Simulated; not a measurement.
# C₈H₁₆O₂Ti: one molecule under many settings, part 2 of 2

Gaussian basis; the settings change from run to run. Earlier steps stand in the parts before.

**7. B3LYP5/def2-SVP**

Set apart from the defaults: atoms shaken by 0.03 Å, finite nuclei, a point charge of 1.00 e beside it.

in.yaml reads:

```yaml
crystal:
  periodic: [false, false, false]
  atoms:
    - {symbol: C, position_ang: [0.199574, -2.591853, -2.226665]}
    - {symbol: C, position_ang: [-0.145499, -1.600696, -1.128615]}
    - {symbol: C, position_ang: [-1.312052, -1.757085, -0.385304]}
    - {symbol: C, position_ang: [-1.744067, -0.689650, 0.461279]}
    - {symbol: C, position_ang: [-3.067463, -0.788888, 1.161547]}
    - {symbol: O, position_ang: [-1.087028, 0.344888, 0.740097]}
    - {symbol: Ti, position_ang: [0.750014, 1.025685, 0.125680]}
    - {symbol: C, position_ang: [0.848703, 1.564340, 2.155255]}
    - {symbol: C, position_ang: [0.533148, 2.710116, -0.950732]}
    - {symbol: C, position_ang: [2.765758, 0.484945, 0.191001]}
    - {symbol: O, position_ang: [0.559786, -0.548761, -1.068727]}
    - {symbol: H, position_ang: [1.074935, -3.004700, -1.997140]}
    - {symbol: H, position_ang: [0.260309, -2.135771, -3.143097]}
    - {symbol: H, position_ang: [-0.529770, -3.422070, -2.274530]}
    - {symbol: H, position_ang: [-1.992406, -2.589828, -0.537119]}
    - {symbol: H, position_ang: [-3.666541, -1.677377, 0.968843]}
    - {symbol: H, position_ang: [-2.939398, -0.759949, 2.234621]}
    - {symbol: H, position_ang: [-3.746135, 0.066627, 0.877931]}
    - {symbol: H, position_ang: [1.664075, 2.244011, 2.339452]}
    - {symbol: H, position_ang: [-0.083995, 2.062366, 2.465978]}
    - {symbol: H, position_ang: [1.023926, 0.621566, 2.837504]}
    - {symbol: H, position_ang: [-0.280715, 2.660990, -1.709639]}
    - {symbol: H, position_ang: [1.442181, 2.963159, -1.478761]}
    - {symbol: H, position_ang: [0.257100, 3.547810, -0.243243]}
    - {symbol: H, position_ang: [3.348069, 1.329615, 0.673525]}
    - {symbol: H, position_ang: [2.945706, -0.345236, 0.853969]}
    - {symbol: H, position_ang: [3.071969, 0.339691, -0.846910]}
basis:
  gaussian: {orbitals: def2-SVP, nuclear_model: gaussian, point_charges: [{charge: 1.00, position_ang: [7.412, -0.686, -0.978]}]}
hamiltonian: {xc: {name: B3LYP5}}
output: {forces: true}
```

Started as:

```
$ dft run in.yaml --threads 11 --pin off --events-out ev --progress --plain --max-ram 174080MiB --backend cpu
```

Standard output (excerpt; [...] marks lines left out):

```text
Functional definition: B3LYP5
  name "B3LYP5"
  cite "Stephens, Devlin, Chabalowski & Frisch, J. Phys. Chem. 98, 11623 (1994) doi:10.1021/j100096a001"
  cite "Becke, Phys. Rev. A 38, 3098 (1988) doi:10.1103/PhysRevA.38.3098"
  cite "Lee, Yang & Parr, Phys. Rev. B 37, 785 (1988) doi:10.1103/PhysRevB.37.785"
  cite "Vosko, Wilk & Nusair, Can. J. Phys. 58, 1200 (1980) doi:10.1139/p80-159"
[...]
2605 factors; integrals over basis functions are off by at most 1.5e-3 eV
[...]
mean field -35745.64598168 eV, -1313.6282605576 hartree, gradient 4.5e-5 eV, S^2 0.000000; 0 other end points of the search recorded, 0 dependent functions left out
[...]
reference -35745.64640585 eV, -1313.6282761456 hartree; 51, 51 occupied and 200, 200 virtual orbitals, 2605 factors
Total energy: -35745.64640585 eV, -1313.6282761456 hartree
[...]
Atom 17 at    -3.746135     0.066627     0.877931 Å, force     0.691556    -0.339616     0.256530 eV/Å
Atom 18 at     1.664075     2.244011     2.339452 Å, force     0.802618     0.582855     0.087418 eV/Å
Atom 19 at    -0.083995     2.062366     2.465978 Å, force    -0.123152    -0.145161    -0.044701 eV/Å
Atom 20 at     1.023926     0.621566     2.837504 Å, force    -0.398507     1.493224    -1.112706 eV/Å
Atom 21 at    -0.280715     2.660990    -1.709639 Å, force     0.152023    -0.168435     0.235092 eV/Å
Atom 22 at     1.442181     2.963159    -1.478761 Å, force     0.779169     0.249855    -0.285839 eV/Å
Atom 23 at     0.257100     3.547810    -0.243243 Å, force     0.311035    -0.533948    -0.390997 eV/Å
Atom 24 at     3.348069     1.329615     0.673525 Å, force    -0.425788    -0.380232    -0.611544 eV/Å
Atom 25 at     2.945706    -0.345236     0.853969 Å, force     0.031885    -1.041059     0.160051 eV/Å
Atom 26 at     3.071969     0.339691    -0.846910 Å, force     0.263433    -0.287246    -0.277649 eV/Å
Dipole moment:    -0.922185    -0.490902    -0.227553 e Å
```

It took 4.7 s on 11 threads of AMD EPYC 7R13, shared host.

Largest force 4.929 eV/Å, dipole 5.14 D.

**8. LC-wPBE/6-31G***

This run has the search for lower states set to full.

in.yaml reads:

```yaml
crystal:
  periodic: [false, false, false]
  atoms:
    - {symbol: C, position_ang: [0.165919, -2.600211, -2.197073]}
    - {symbol: C, position_ang: [-0.194356, -1.591054, -1.155275]}
    - {symbol: C, position_ang: [-1.356794, -1.731807, -0.399509]}
    - {symbol: C, position_ang: [-1.779536, -0.727392, 0.469354]}
    - {symbol: C, position_ang: [-3.105565, -0.817328, 1.152836]}
    - {symbol: O, position_ang: [-1.098006, 0.315654, 0.710903]}
    - {symbol: Ti, position_ang: [0.704863, 1.009768, 0.154205]}
    - {symbol: C, position_ang: [0.861168, 1.552356, 2.169631]}
    - {symbol: C, position_ang: [0.496242, 2.735709, -0.958778]}
    - {symbol: C, position_ang: [2.741333, 0.533320, 0.236005]}
    - {symbol: O, position_ang: [0.601210, -0.609787, -1.031870]}
    - {symbol: H, position_ang: [1.154199, -3.008357, -1.972330]}
    - {symbol: H, position_ang: [0.238876, -2.102388, -3.167050]}
    - {symbol: H, position_ang: [-0.558799, -3.410496, -2.257433]}
    - {symbol: H, position_ang: [-1.990148, -2.592065, -0.560228]}
    - {symbol: H, position_ang: [-3.636525, -1.735827, 0.908046]}
    - {symbol: H, position_ang: [-2.955930, -0.756452, 2.233344]}
    - {symbol: H, position_ang: [-3.714556, 0.043377, 0.865502]}
    - {symbol: H, position_ang: [1.700139, 2.236375, 2.324137]}
    - {symbol: H, position_ang: [-0.075920, 2.049176, 2.445453]}
    - {symbol: H, position_ang: [0.994204, 0.678242, 2.813607]}
    - {symbol: H, position_ang: [-0.302743, 2.637434, -1.701114]}
    - {symbol: H, position_ang: [1.437608, 2.951941, -1.476215]}
    - {symbol: H, position_ang: [0.260759, 3.572616, -0.291805]}
    - {symbol: H, position_ang: [3.317570, 1.359745, 0.660972]}
    - {symbol: H, position_ang: [2.922436, -0.366848, 0.830393]}
    - {symbol: H, position_ang: [3.070553, 0.344095, -0.792107]}
basis:
  gaussian: {orbitals: "6-31G*"}
hamiltonian: {xc: {name: LC-wPBE}}
scf: {lower_state_search: full}
output: {forces: true}
```

Same command.

Standard output (excerpt; [...] marks lines left out):

```text
Functional definition: LC-wPBE
  name "LC-wPBE"
  cite "Vydrov & Scuseria, J. Chem. Phys. 125, 234109 (2006) doi:10.1063/1.2409292"
  cite "Heyd & Scuseria, J. Chem. Phys. 120, 7274 (2004) doi:10.1063/1.1668634"
  cite "Ernzerhof & Perdew, J. Chem. Phys. 109, 3313 (1998) doi:10.1063/1.476928"
  cite "Perdew, Burke & Ernzerhof, Phys. Rev. Lett. 77, 3865 (1996) doi:10.1103/PhysRevLett.77.3865"
  parent pbe
[...]
2712 factors; their error is unknown
840 factors; integrals over basis functions are off by at most 1.6e-5 eV
[...]
mean field -35753.06138897 eV, -1313.9007717493 hartree, gradient 5.6e-5 eV, S^2 0.000000; 3 other end points of the search recorded, 0 dependent functions left out
[...]
reference -35753.06138899 eV, -1313.9007717498 hartree; 51, 51 occupied and 167, 167 virtual orbitals, 2712 factors
Total energy: -35753.06138899 eV, -1313.9007717498 hartree
[...]
Atom 17 at    -3.714556     0.043377     0.865502 Å, force    -0.016609     0.007454    -0.015803 eV/Å
Atom 18 at     1.700139     2.236375     2.324137 Å, force     0.018997     0.034540     0.041386 eV/Å
Atom 19 at    -0.075920     2.049176     2.445453 Å, force    -0.007324     0.024895     0.034736 eV/Å
Atom 20 at     0.994204     0.678242     2.813607 Å, force     0.008673    -0.038000     0.021575 eV/Å
Atom 21 at    -0.302743     2.637434    -1.701114 Å, force    -0.021845     0.024105    -0.034277 eV/Å
Atom 22 at     1.437608     2.951941    -1.476215 Å, force     0.017609     0.026400    -0.023972 eV/Å
Atom 23 at     0.260759     3.572616    -0.291805 Å, force    -0.006188     0.039355     0.000170 eV/Å
Atom 24 at     3.317570     1.359745     0.660972 Å, force     0.054977     0.014945     0.004521 eV/Å
Atom 25 at     2.922436    -0.366848     0.830393 Å, force     0.002263    -0.035114     0.028206 eV/Å
Atom 26 at     3.070553     0.344095    -0.792107 Å, force     0.040997    -0.001199    -0.014126 eV/Å
Dipole moment:    -0.624339    -0.625203    -0.276430 e Å
```

It took 8 s on 11 threads of AMD EPYC 7R13, shared host.

Largest force 0.391 eV/Å, dipole 4.45 D.

**9. All runs side by side**

```
             level  charge  multiplicity              geometry  functions  energy (eV)   time
wB97M-V/def2-mTZVP       0             1                scaled        281   -35755.774    5 s
  RPA/x2c-TZVPPall       0             1               relaxed        598   -35859.618   10 s
  B2GP-PLYP/6-31G*       0             3               relaxed        218   -35737.725   75 s
   BLYP/def2-TZVPP       0             3                shaken        598   -35753.741  7.5 s
    B97M-V/pcseg-2       0             3               relaxed        580   -35763.271  2 min
   B3LYP5/def2-SVP       0             1  shaken, point charge        251   -35745.646  4.7 s
    LC-wPBE/6-31G*       0             1               relaxed        218   -35753.061    8 s
```

**10. What came out**

What follows sums up all 2 parts.

| quantity | value |
| --- | --- |
| runs | 7 |
| quickest | B3LYP5/def2-SVP, 4.7 s |
| slowest | B97M-V/pcseg-2, 2 min |
| spread of total energies, same state and geometry | 106.6 eV |

In words: Run time spans a factor of 25, from B3LYP5/def2-SVP to B97M-V/pcseg-2. The jobs differ in tasks and options as well as level. Total energies at one charge and spin differ by 107 eV between levels, so only differences within one level mean anything. Some of these runs are scalar-relativistic and others not, which shifts the totals of all-electron atoms past neon by eV; core potentials, where a basis has them, take the core out of the total altogether. At the PBE0-D4/def2-TZVP geometry and in the same state, runs without warnings or point charges leave forces up to 0.39 eV/Å (LC-wPBE/6-31G*).
